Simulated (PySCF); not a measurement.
# 1,1,1,2-tetrafluorochloroethane (C2HClF4): electronic excitations at several levels of theory

Aim: compute the electronic excitations of 1,1,1,2-tetrafluorochloroethane (C2HClF4) (`F[C@H](Cl)C(F)(F)F`) at several levels, and see how far they spread and what each costs.

The runs use PySCF 2.14.0, with density-fitted response routines of our own; the level of theory stands in each step. All values are computed, except where a source is named. Atoms are numbered from 0 throughout.

**The experiment to reproduce.**

From NIST CCCBDB Release 22 (SRD 101), experimental dipoles, for the gas: dipole moment 1.469 D.

The results are compared with them further down.

## 1. The molecule as given

8 atoms, charge 0, multiplicity 1; geometry from: GFN2-xTB.

Bonds of the start (Å): F0–C1 1.35, C1–Cl2 1.78, C1–C3 1.54, C3–F4 1.33, C3–F5 1.33, C3–F6 1.34, C1–H7 1.10.

## 2. Optimising the geometry at PBE0-D3(BJ)/def2-SVP

What the job is given:

```
{"job": {"xc": "PBE0", "basis": "def2-SVP", "d3": "d3bj", "grid": 1, "kind": "geom"}, "charge": 0, "multiplicity": 1}
F      0.967245     1.345327    -0.645977
C      0.701785     0.298584     0.162736
Cl     1.842238    -1.023999    -0.161366
C     -0.733752    -0.196202    -0.098999
F     -0.911627    -0.634542    -1.338318
F     -1.039510    -1.190735     0.736852
F     -1.616926     0.782510     0.115776
H      0.799604     0.628470     1.204731
```

What it wrote:

```text
step   0  E = -935.26665319  max force = 0.012461
step   1  E = -935.26269902  max force = 0.055263
step   2  E = -935.26657630  max force = 0.016136
step   3  E = -935.26733664  max force = 0.003903
step   4  E = -935.26750622  max force = 0.001369
step   5  E = -935.26760500  max force = 0.003794
step   6  E = -935.26769023  max force = 0.003161
step   7  E = -935.26771348  max force = 0.000982
step   8  E = -935.26771651  max force = 0.000311
optimisation converged
```

It took 26 s on 1 thread, shared host.

Along the way: (the energy doesn't fall at every step)

| step | energy from step 0 (eV) | largest force component (eV/Å) |
| --- | --- | --- |
| 0 | 0.0000 | 0.6408 |
| 1 | 0.1076 | 2.8417 |
| 2 | 0.0021 | 0.8297 |
| 3 | -0.0186 | 0.2007 |
| 4 | -0.0232 | 0.0704 |
| 5 | -0.0259 | 0.1951 |
| 6 | -0.0282 | 0.1625 |
| 7 | -0.0289 | 0.0505 |
| 8 | -0.0289 | 0.0160 |

Close pairs (by a distance rule), those that changed most:

| bond | before (Å) | after (Å) | change (Å) |
| --- | --- | --- | --- |
| C1–Cl2 | 1.776 | 1.763 | -0.013 |
| C1–C3 | 1.541 | 1.531 | -0.009 |
| C3–F5 | 1.335 | 1.328 | -0.007 |
| F0–C1 | 1.349 | 1.343 | -0.006 |
| C3–F6 | 1.336 | 1.330 | -0.005 |
| C3–F4 | 1.327 | 1.323 | -0.004 |
| C1–H7 | 1.097 | 1.101 | +0.003 |

The final coordinates are the input of the step that follows.

| at the end point | value |
| --- | --- |
| point group (found at 0.08 Å tolerance) | C1 |
| rotational constants (GHz, main isotopes) | 3.192, 1.792, 1.457 |
| dipole moment (D) | 1.39 |

## 3. Excited states and response: HF/def2-SVPD

What the job is given:

```
{"job": {"kind": "uv", "xc": "HF", "basis": "def2-SVPD", "ip": true}, "charge": 0, "multiplicity": 1}
F     -1.057358    -0.986898    -0.991429
C     -0.641821    -0.392397     0.138831
Cl    -1.832946     0.777502     0.704567
C      0.696605     0.297885    -0.139622
F      0.585086     1.227154    -1.074584
F      1.165500     0.855103     0.970609
F      1.571940    -0.614585    -0.552907
H     -0.498958    -1.145614     0.928667
```

Level: TDDFT HF/def2-SVPD, vertical, gas phase, core orbitals frozen in the response.

What it wrote:

```text
final grid: 85952 points
cycle   1  E = -932.8147159985  dE =  1.422e+00  |g| = 1.107e+00  |ddm| = 3.300e+00
cycle   2  E = -932.9850227666  dE = -1.703e-01  |g| = 7.169e-01  |ddm| = 1.812e+00
cycle   3  E = -933.0771003062  dE = -9.208e-02  |g| = 7.538e-02  |ddm| = 7.653e-01
cycle   4  E = -933.0789340436  dE = -1.834e-03  |g| = 2.382e-02  |ddm| = 1.505e-01
cycle   5  E = -933.0791431406  dE = -2.091e-04  |g| = 5.864e-03  |ddm| = 5.150e-02
cycle   6  E = -933.0791600713  dE = -1.693e-05  |g| = 2.247e-03  |ddm| = 1.590e-02
cycle   7  E = -933.0791622875  dE = -2.216e-06  |g| = 5.992e-04  |ddm| = 5.797e-03
cycle   8  E = -933.0791624598  dE = -1.723e-07  |g| = 1.694e-04  |ddm| = 1.726e-03
cycle   9  E = -933.0791624748  dE = -1.492e-08  |g| = 4.595e-05  |ddm| = 5.200e-04
cycle  10  E = -933.0791624759  dE = -1.139e-09  |g| = 1.743e-05  |ddm| = 1.239e-04
cycle  11  E = -933.0791624761  dE = -1.573e-10  |g| = 5.158e-06  |ddm| = 5.271e-05
converged SCF energy = -933.0791624761

Static polarisability (au): isotropic 39.174, principal 35.374 36.489 45.660

Singlet excitations
state   eV       nm        f      main configurations
  1   8.5169    145.6   0.00104   H->L+1 0.40, H->L+8 0.37
  2   8.8294    140.4   0.00130   H-1->L+1 0.41, H-1->L+8 0.36
  3  10.3572    119.7   0.06223   H->L 0.72
  4  10.7268    115.6   0.09525   H-1->L 0.71
  5  11.3079    109.6   0.11137   H->L+1 0.33, H->L+8 0.15, H->L+2 0.14
  6  11.4625    108.2   0.04375   H->L+3 0.43, H->L+2 0.12
  7  11.7145    105.8   0.01314   H-1->L+2 0.26, H-1->L+1 0.16, H-1->L+3 0.10
  8  11.7436    105.6   0.15039   H-1->L+3 0.22, H-2->L+1 0.19, H-2->L+8 0.12
  9  11.8331    104.8   0.00930   H->L+3 0.24, H->L+5 0.21, H-1->L+1 0.10
 10  12.1395    102.1   0.00051   H-1->L+5 0.23, H-1->L+3 0.14, H->L+8 0.08

Triplet excitations (Tamm-Dancoff, eV): 7.5168 7.7424 9.3246 9.8670
Vertical ionisation energy (delta-SCF) = 11.5739 eV
```

It took 14 s on 1 thread, shared host.

Frontier orbitals and where they lie:

| orbital | eV | atoms |
| --- | --- | --- |
| HOMO−3 | -16.44 | F0 27 %, C1 23 %, Cl2 13 % |
| HOMO−2 | -15.69 | Cl2 41 %, C1 20 %, F0 20 % |
| HOMO−1 | -13.52 | Cl2 86 %, C1 7 % |
| HOMO | -13.18 | Cl2 78 %, C1 11 % |
| LUMO | 2.49 | Cl2 34 %, C1 17 %, C3 14 % |
| LUMO+1 | 2.57 | Cl2 74 %, H7 7 %, C1 6 % |
| LUMO+2 | 3.20 | Cl2 43 %, F4 16 %, F6 12 % |

With each of the 10 states as a Gaussian band of 0.4 eV half-width at 1/e, the curve within the window shown has maxima at 116 nm (ε 5,500), 107 nm (ε 10,000) L/(mol cm). Beyond the last state computed it falls off for lack of states. The curve at chosen wavelengths:

```
 nm  ε (L/mol/cm)
100           521
102          2625
104          6680
107         10382
109          9319
111          7096
113          5676
116          5549
118          5130
120          3978
122          2518
125           823
127           288
129            81
131            22
134            20
136            36
138            56
140            73
143            81
145            74
147            60
149            44
152            22
154            12
156             6
```

Ground-state properties from the same run:

| property | computed | measured |
| --- | --- | --- |
| dipole moment (D) | 1.63 | 1.47 |
| polarisability (Å³) | 5.81 | – |
| HOMO–LUMO gap (eV) | 15.66 | – |
| −ε(HOMO) (eV) | 13.18 | – |

Measured: gas; NIST CCCBDB Release 22 (SRD 101), experimental dipoles.

## 4. Excited states and response: LDA/def2-SVPD

Same as in step 3 but for these lines:

```diff
@@ -1,2 +1,2 @@
-{"job": {"kind": "uv", "xc": "HF", "basis": "def2-SVPD", "ip": true}, "charge": 0, "multiplicity": 1}
+{"job": {"kind": "uv", "xc": "LDA", "basis": "def2-SVPD", "ip": true}, "charge": 0, "multiplicity": 1}
 F     -1.057358    -0.986898    -0.991429
```

Method: TDDFT LDA/def2-SVPD, vertical, gas phase, core orbitals frozen in the response.

What it wrote:

```text
coarse grid: 8760 points
cycle   1  E = -931.0781741312  dE =  1.032e+00  |g| = 8.110e-01  |ddm| = 3.496e+00
cycle   2  E = -930.7043292577  dE =  3.738e-01  |g| = 1.729e+00  |ddm| = 2.019e+00
cycle   3  E = -931.1909695140  dE = -4.866e-01  |g| = 8.270e-02  |ddm| = 1.340e+00
cycle   4  E = -931.1915474526  dE = -5.779e-04  |g| = 6.633e-02  |ddm| = 1.387e-01
cycle   5  E = -931.1923431838  dE = -7.957e-04  |g| = 1.413e-02  |ddm| = 6.036e-02
cycle   6  E = -931.1923725469  dE = -2.936e-05  |g| = 4.474e-03  |ddm| = 1.480e-02
cycle   7  E = -931.1923761818  dE = -3.635e-06  |g| = 1.122e-03  |ddm| = 5.203e-03
final grid: 85952 points
cycle   8  E = -931.2514855636  dE = -3.669e-05  |g| = 3.594e-03  |ddm| = 4.983e-02
cycle   9  E = -931.2514794787  dE =  6.085e-06  |g| = 6.689e-03  |ddm| = 9.003e-03
cycle  10  E = -931.2514878960  dE = -8.417e-06  |g| = 5.173e-04  |ddm| = 6.165e-03
cycle  11  E = -931.2514879471  dE = -5.106e-08  |g| = 1.720e-04  |ddm| = 7.837e-04
cycle  12  E = -931.2514879530  dE = -5.946e-09  |g| = 5.332e-05  |ddm| = 2.419e-04
cycle  13  E = -931.2514879536  dE = -5.673e-10  |g| = 1.875e-05  |ddm| = 8.040e-05
converged SCF energy = -931.2514879536

Static polarisability (au): isotropic 45.401, principal 40.727 42.606 52.870

Singlet excitations
state   eV       nm        f      main configurations
  1   7.1120    174.3   0.00206   H->L 0.99
  2   7.5491    164.2   0.00344   H-1->L 0.98
  3   7.8886    157.2   0.00608   H->L+1 0.99
  4   8.3138    149.1   0.02294   H-1->L+1 0.91
  5   8.3778    148.0   0.01215   H->L+2 0.98
  6   8.5311    145.3   0.00811   H-2->L 0.88
  7   8.7837    141.2   0.01095   H-1->L+2 0.78, H-3->L 0.20
  8   9.0878    136.4   0.03894   H->L+3 0.86, H-4->L 0.10
  9   9.1043    136.2   0.00342   H-4->L 0.85, H->L+3 0.11
 10   9.3139    133.1   0.13942   H-3->L 0.47, H->L+4 0.13, H-1->L+2 0.11

Triplet excitations (Tamm-Dancoff, eV): 6.5149 6.8667 7.7293 8.1097
Vertical ionisation energy (delta-SCF) = 11.8028 eV
Vertical electron affinity (delta-SCF) = -1.1240 eV
```

It took 41 s on 1 thread, shared host.

In short: HOMO -8.23 eV, LUMO -1.47 eV; lowest singlet 7.11 eV.

## 5. TDDFT and polarisability: PBE/def2-SVPD

Same as in step 4 but for these lines:

```diff
@@ -1,2 +1,2 @@
-{"job": {"kind": "uv", "xc": "LDA", "basis": "def2-SVPD", "ip": true}, "charge": 0, "multiplicity": 1}
+{"job": {"kind": "uv", "xc": "PBE", "basis": "def2-SVPD", "ip": true}, "charge": 0, "multiplicity": 1}
 F     -1.057358    -0.986898    -0.991429
```

Level: TDDFT PBE/def2-SVPD, vertical, gas phase, core orbitals frozen in the response.

What it wrote:

```text
coarse grid: 8760 points
cycle   1  E = -935.0004595958  dE =  1.055e+00  |g| = 8.690e-01  |ddm| = 3.498e+00
cycle   2  E = -934.5852375705  dE =  4.152e-01  |g| = 1.825e+00  |ddm| = 2.071e+00
cycle   3  E = -935.1277266730  dE = -5.425e-01  |g| = 8.466e-02  |ddm| = 1.408e+00
cycle   4  E = -935.1283290042  dE = -6.023e-04  |g| = 6.991e-02  |ddm| = 1.510e-01
cycle   5  E = -935.1292231878  dE = -8.942e-04  |g| = 1.376e-02  |ddm| = 6.380e-02
cycle   6  E = -935.1292535089  dE = -3.032e-05  |g| = 4.242e-03  |ddm| = 1.638e-02
cycle   7  E = -935.1292568018  dE = -3.293e-06  |g| = 1.162e-03  |ddm| = 5.174e-03
final grid: 85952 points
cycle   8  E = -935.2699753411  dE = -2.822e-05  |g| = 1.169e-02  |ddm| = 6.185e-02
cycle   9  E = -935.2699031065  dE =  7.223e-05  |g| = 2.318e-02  |ddm| = 2.771e-02
cycle  10  E = -935.2700006653  dE = -9.756e-05  |g| = 9.596e-04  |ddm| = 1.907e-02
cycle  11  E = -935.2700008716  dE = -2.063e-07  |g| = 3.505e-04  |ddm| = 1.595e-03
cycle  12  E = -935.2700008901  dE = -1.845e-08  |g| = 1.072e-04  |ddm| = 3.231e-04
cycle  13  E = -935.2700008921  dE = -1.999e-09  |g| = 2.121e-05  |ddm| = 1.165e-04
cycle  14  E = -935.2700008921  dE = -8.322e-11  |g| = 1.040e-05  |ddm| = 3.414e-05
converged SCF energy = -935.2700008921

Static polarisability (au): isotropic 45.349, principal 40.664 42.566 52.815

Singlet excitations
state   eV       nm        f      main configurations
  1   7.1601    173.2   0.00268   H->L 0.99
  2   7.5716    163.7   0.00306   H-1->L 0.98
  3   7.8777    157.4   0.00876   H->L+1 0.99
  4   8.2626    150.1   0.02623   H-1->L+1 0.95
  5   8.3922    147.7   0.00754   H->L+2 0.99
  6   8.5306    145.3   0.00918   H-2->L 0.89
  7   8.7811    141.2   0.00562   H-1->L+2 0.74, H-3->L 0.24
  8   8.9225    139.0   0.02869   H->L+3 0.99
  9   9.0791    136.6   0.00453   H-4->L 0.95
 10   9.2491    134.1   0.00490   H-1->L+3 0.98

Triplet excitations (Tamm-Dancoff, eV): 6.4881 6.8095 7.6981 8.0586
Vertical ionisation energy (delta-SCF) = 11.6040 eV
Vertical electron affinity (delta-SCF) = -1.2471 eV
```

Wall time 82 s (1 thread, shared host).

Key values: HOMO -8.09 eV, LUMO -1.25 eV; lowest singlet 7.16 eV.

## 6. Ultraviolet spectrum: B3LYP/def2-SVPD

Same as in step 5 but for these lines:

```diff
@@ -1,2 +1,2 @@
-{"job": {"kind": "uv", "xc": "PBE", "basis": "def2-SVPD", "ip": true}, "charge": 0, "multiplicity": 1}
+{"job": {"kind": "uv", "xc": "B3LYP", "basis": "def2-SVPD", "ip": true}, "charge": 0, "multiplicity": 1}
 F     -1.057358    -0.986898    -0.991429
```

Method: TDDFT B3LYP/def2-SVPD, vertical, gas phase, core orbitals frozen in the response.

What it wrote:

```text
coarse grid: 8760 points
cycle   1  E = -935.6550481853  dE =  1.140e+00  |g| = 9.662e-01  |ddm| = 3.363e+00
cycle   2  E = -935.3744479464  dE =  2.806e-01  |g| = 1.641e+00  |ddm| = 2.042e+00
cycle   3  E = -935.8198142788  dE = -4.454e-01  |g| = 6.076e-02  |ddm| = 1.274e+00
cycle   4  E = -935.8201412957  dE = -3.270e-04  |g| = 4.563e-02  |ddm| = 9.841e-02
cycle   5  E = -935.8205048562  dE = -3.636e-04  |g| = 9.989e-03  |ddm| = 4.289e-02
cycle   6  E = -935.8205194395  dE = -1.458e-05  |g| = 2.307e-03  |ddm| = 8.684e-03
cycle   7  E = -935.8205204057  dE = -9.663e-07  |g| = 5.017e-04  |ddm| = 2.646e-03
final grid: 85952 points
cycle   8  E = -935.9247072722  dE = -2.509e-05  |g| = 5.154e-03  |ddm| = 4.410e-02
cycle   9  E = -935.9247013006  dE =  5.972e-06  |g| = 7.820e-03  |ddm| = 9.831e-03
cycle  10  E = -935.9247117889  dE = -1.049e-05  |g| = 4.183e-04  |ddm| = 6.137e-03
cycle  11  E = -935.9247118253  dE = -3.641e-08  |g| = 1.208e-04  |ddm| = 6.806e-04
cycle  12  E = -935.9247118275  dE = -2.174e-09  |g| = 5.672e-05  |ddm| = 1.404e-04
cycle  13  E = -935.9247118280  dE = -5.391e-10  |g| = 9.187e-06  |ddm| = 5.343e-05
converged SCF energy = -935.9247118280

Static polarisability (au): isotropic 43.478, principal 39.086 40.730 50.616

Singlet excitations
state   eV       nm        f      main configurations
  1   7.4708    166.0   0.00190   H->L 0.98
  2   7.8268    158.4   0.00232   H-1->L 0.98
  3   8.5202    145.5   0.01500   H->L+1 0.97
  4   8.8886    139.5   0.03632   H-1->L+1 0.97
  5   9.1025    136.2   0.01219   H->L+2 0.94
  6   9.4516    131.2   0.01337   H-2->L 0.59, H-1->L+2 0.37
  7   9.5358    130.0   0.00298   H-3->L 0.41, H-1->L+2 0.39, H-2->L 0.17
  8   9.6320    128.7   0.04738   H->L+3 0.83, H->L+4 0.14
  9   9.8795    125.5   0.05934   H->L+4 0.74, H->L+3 0.11
 10   9.9464    124.7   0.02585   H-1->L+3 0.79, H-1->L+4 0.15

Triplet excitations (Tamm-Dancoff, eV): 6.7423 7.0163 8.3266 8.6717
Vertical ionisation energy (delta-SCF) = 12.1296 eV
```

Wall time 49 s (1 thread, shared host).

This run: HOMO -9.35 eV, LUMO -0.50 eV; lowest singlet 7.47 eV.

## 7. TDDFT and polarisability: PBE0/def2-SVPD

Same as in step 6 but for these lines:

```diff
@@ -1,2 +1,2 @@
-{"job": {"kind": "uv", "xc": "B3LYP", "basis": "def2-SVPD", "ip": true}, "charge": 0, "multiplicity": 1}
+{"job": {"kind": "uv", "xc": "PBE0", "basis": "def2-SVPD", "ip": true}, "charge": 0, "multiplicity": 1}
 F     -1.057358    -0.986898    -0.991429
```

Method: TDDFT PBE0/def2-SVPD, vertical, gas phase, core orbitals frozen in the response.

What it wrote:

```text
coarse grid: 8760 points
cycle   1  E = -935.0400410846  dE =  1.157e+00  |g| = 9.346e-01  |ddm| = 3.410e+00
cycle   2  E = -934.8301491428  dE =  2.099e-01  |g| = 1.478e+00  |ddm| = 1.986e+00
cycle   3  E = -935.1979435759  dE = -3.678e-01  |g| = 5.618e-02  |ddm| = 1.214e+00
cycle   4  E = -935.1982896981  dE = -3.461e-04  |g| = 3.688e-02  |ddm| = 8.701e-02
cycle   5  E = -935.1985244490  dE = -2.348e-04  |g| = 9.171e-03  |ddm| = 3.693e-02
cycle   6  E = -935.1985371525  dE = -1.270e-05  |g| = 1.860e-03  |ddm| = 7.755e-03
cycle   7  E = -935.1985377629  dE = -6.104e-07  |g| = 4.211e-04  |ddm| = 2.128e-03
final grid: 85952 points
cycle   8  E = -935.3036305633  dE = -2.517e-05  |g| = 5.795e-03  |ddm| = 4.458e-02
cycle   9  E = -935.3036243459  dE =  6.217e-06  |g| = 8.464e-03  |ddm| = 1.226e-02
cycle  10  E = -935.3036369351  dE = -1.259e-05  |g| = 4.499e-04  |ddm| = 6.905e-03
cycle  11  E = -935.3036369782  dE = -4.313e-08  |g| = 1.279e-04  |ddm| = 7.597e-04
cycle  12  E = -935.3036369805  dE = -2.314e-09  |g| = 6.083e-05  |ddm| = 1.468e-04
cycle  13  E = -935.3036369811  dE = -5.869e-10  |g| = 1.017e-05  |ddm| = 5.586e-05
converged SCF energy = -935.3036369811

Static polarisability (au): isotropic 42.948, principal 38.621 40.245 49.977

Singlet excitations
state   eV       nm        f      main configurations
  1   7.6119    162.9   0.00159   H->L 0.97
  2   7.9959    155.1   0.00225   H-1->L 0.97
  3   8.8090    140.7   0.01460   H->L+1 0.95
  4   9.2273    134.4   0.03941   H-1->L+1 0.95
  5   9.3517    132.6   0.01654   H->L+2 0.90
  6   9.7052    127.8   0.01704   H-2->L 0.68, H-1->L+2 0.22
  7   9.7933    126.6   0.00341   H-1->L+2 0.48, H-3->L 0.40
  8   9.9443    124.7   0.06128   H->L+3 0.73, H->L+4 0.23
  9  10.1981    121.6   0.06845   H->L+4 0.62, H->L+3 0.18
 10  10.2812    120.6   0.04442   H-1->L+3 0.65, H-1->L+4 0.28

Triplet excitations (Tamm-Dancoff, eV): 6.8212 7.1132 8.5608 8.7629
Vertical ionisation energy (delta-SCF) = 12.1369 eV
```

It took 50 s on 1 thread, shared host.

In short: HOMO -9.61 eV, LUMO -0.19 eV; lowest singlet 7.61 eV.

## 8. TDDFT and polarisability: BHandHLYP/def2-SVPD

Same as in step 7 but for these lines:

```diff
@@ -1,2 +1,2 @@
-{"job": {"kind": "uv", "xc": "PBE0", "basis": "def2-SVPD", "ip": true}, "charge": 0, "multiplicity": 1}
+{"job": {"kind": "uv", "xc": "BHandHLYP", "basis": "def2-SVPD", "ip": true}, "charge": 0, "multiplicity": 1}
 F     -1.057358    -0.986898    -0.991429
```

Method: TDDFT BHandHLYP/def2-SVPD, vertical, gas phase, core orbitals frozen in the response.

What it wrote:

```text
coarse grid: 8760 points
cycle   1  E = -935.4471934225  dE =  1.256e+00  |g| = 1.022e+00  |ddm| = 3.280e+00
cycle   2  E = -935.3927715886  dE =  5.442e-02  |g| = 1.221e+00  |ddm| = 1.915e+00
cycle   3  E = -935.6475674226  dE = -2.548e-01  |g| = 5.709e-02  |ddm| = 1.040e+00
cycle   4  E = -935.6481219891  dE = -5.546e-04  |g| = 2.734e-02  |ddm| = 8.650e-02
cycle   5  E = -935.6482550463  dE = -1.331e-04  |g| = 7.793e-03  |ddm| = 3.160e-02
cycle   6  E = -935.6482653839  dE = -1.034e-05  |g| = 1.787e-03  |ddm| = 7.331e-03
cycle   7  E = -935.6482660752  dE = -6.913e-07  |g| = 3.818e-04  |ddm| = 2.410e-03
final grid: 85952 points
cycle   8  E = -935.7163805440  dE = -1.232e-05  |g| = 2.805e-03  |ddm| = 2.879e-02
cycle   9  E = -935.7163804752  dE =  6.884e-08  |g| = 2.946e-03  |ddm| = 4.671e-03
cycle  10  E = -935.7163818632  dE = -1.388e-06  |g| = 1.844e-04  |ddm| = 2.213e-03
cycle  11  E = -935.7163818698  dE = -6.606e-09  |g| = 7.928e-05  |ddm| = 3.493e-04
cycle  12  E = -935.7163818711  dE = -1.239e-09  |g| = 1.979e-05  |ddm| = 9.534e-05
cycle  13  E = -935.7163818711  dE = -6.435e-11  |g| = 4.078e-06  |ddm| = 1.773e-05
converged SCF energy = -935.7163818711

Static polarisability (au): isotropic 41.343, principal 37.238 38.651 48.141

Singlet excitations
state   eV       nm        f      main configurations
  1   7.8949    157.0   0.00123   H->L 0.81, H->L+4 0.09
  2   8.2293    150.7   0.00163   H-1->L 0.82, H-1->L+4 0.09
  3   9.3782    132.2   0.02890   H->L+1 0.86
  4   9.7635    127.0   0.05849   H-1->L+1 0.88
  5  10.0652    123.2   0.01756   H->L+2 0.66, H->L+4 0.11
  6  10.4306    118.9   0.07706   H->L+4 0.30, H->L+3 0.24, H-1->L+2 0.12
  7  10.5089    118.0   0.01993   H-1->L+2 0.41, H-2->L 0.14, H->L+4 0.10
  8  10.7577    115.3   0.02039   H-1->L+4 0.22, H-1->L+3 0.21, H->L+3 0.13
  9  10.7848    115.0   0.05361   H-1->L+4 0.20, H-2->L 0.18, H-3->L 0.14
 10  10.8881    113.9   0.02027   H-3->L 0.33, H->L+3 0.22, H->L+5 0.12

Triplet excitations (Tamm-Dancoff, eV): 7.0690 7.3224 9.1050 9.1483
Vertical ionisation energy (delta-SCF) = 12.3588 eV
```

It took 48 s on 1 thread, shared host.

In short: HOMO -11.01 eV, LUMO 0.73 eV; lowest singlet 7.89 eV.

## 9. Side by side: electronic excitations

Excitations and ground-state properties, with basis size and wall time:

| run | lowest singlet (eV) | brightest (eV) | f | gap (eV) | α (Å³) | μ (D) | functions | time |
| --- | --- | --- | --- | --- | --- | --- | --- | --- |
| HF/def2-SVPD | 8.52 | 11.74 | 0.150 | 15.66 | 5.81 | 1.63 | 167 | 14 s |
| LDA/def2-SVPD | 7.11 | 9.31 | 0.139 | 6.76 | 6.73 | 1.37 | 167 | 41 s |
| PBE/def2-SVPD | 7.16 | 8.92 | 0.029 | 6.84 | 6.72 | 1.31 | 167 | 82 s |
| B3LYP/def2-SVPD | 7.47 | 9.88 | 0.059 | 8.85 | 6.44 | 1.43 | 167 | 49 s |
| PBE0/def2-SVPD | 7.61 | 10.20 | 0.068 | 9.41 | 6.36 | 1.42 | 167 | 50 s |
| BHandHLYP/def2-SVPD | 7.89 | 10.43 | 0.077 | 11.74 | 6.13 | 1.54 | 167 | 48 s |

Measured dipole: 1.47 D (gas; NIST CCCBDB Release 22 (SRD 101), experimental dipoles).

## 10. Outcome

| quantity | value |
| --- | --- |
| point group | C1 |
| rotational constants (main isotopes) | 3.19, 1.79, 1.46 GHz |
| lowest singlet (HF/def2-SVPD) | 8.52 eV (146 nm), f = 0.001 |
| brightest single state of those computed | state 8, 11.74 eV, f = 0.150 |
| lowest triplet | 7.52 eV |
| vertical ionisation energy (ΔSCF) | 11.57 eV |
| range of the lowest singlet | 7.11 to 8.52 eV |

**Reading.** Single values in the summary come from the first run of each kind that ended normally (HF/def2-SVPD), which need not be the best level. Relaxing lowered the energy by 0.029 eV in 8 steps; the close pair that moved most is C1–Cl2, from 1.776 to 1.763 Å. The lowest singlet, at 8.52 eV, is HOMO→LUMO+1 0.40, HOMO→LUMO+8 0.37 and is weak; of the 10 states computed, the strongest absorption comes from state 8 at 11.74 eV. The lowest triplet lies 1.00 eV below the lowest singlet (triplets in Tamm-Dancoff, singlets in full TDDFT). At HF/def2-SVPD, the highest states lie near or above the ionisation energy, where they hang on the basis. ΔSCF puts the ionisation energy at 11.57 eV, 1.60 eV below −ε(HOMO). The dipole moment, 1.63 D, compares with 1.47 D measured (one conformer here). The lowest singlet runs from 7.11 eV (LDA/def2-SVPD) to 8.52 eV (HF/def2-SVPD), while the orbital gap spans 6.76 to 15.66 eV: the excitation energy moves far less from run to run than the orbital gap does. The lowest state need not be the same one in every run. The runs solved for a few states only, so the brightest column depends on that window. For the measured dipole, B3LYP/def2-SVPD misses least (0.04 D, 49 s) and HF/def2-SVPD most (0.16 D, 14 s). One molecule ranks no method: errors cancel, and vibration and temperature are missing from all runs.
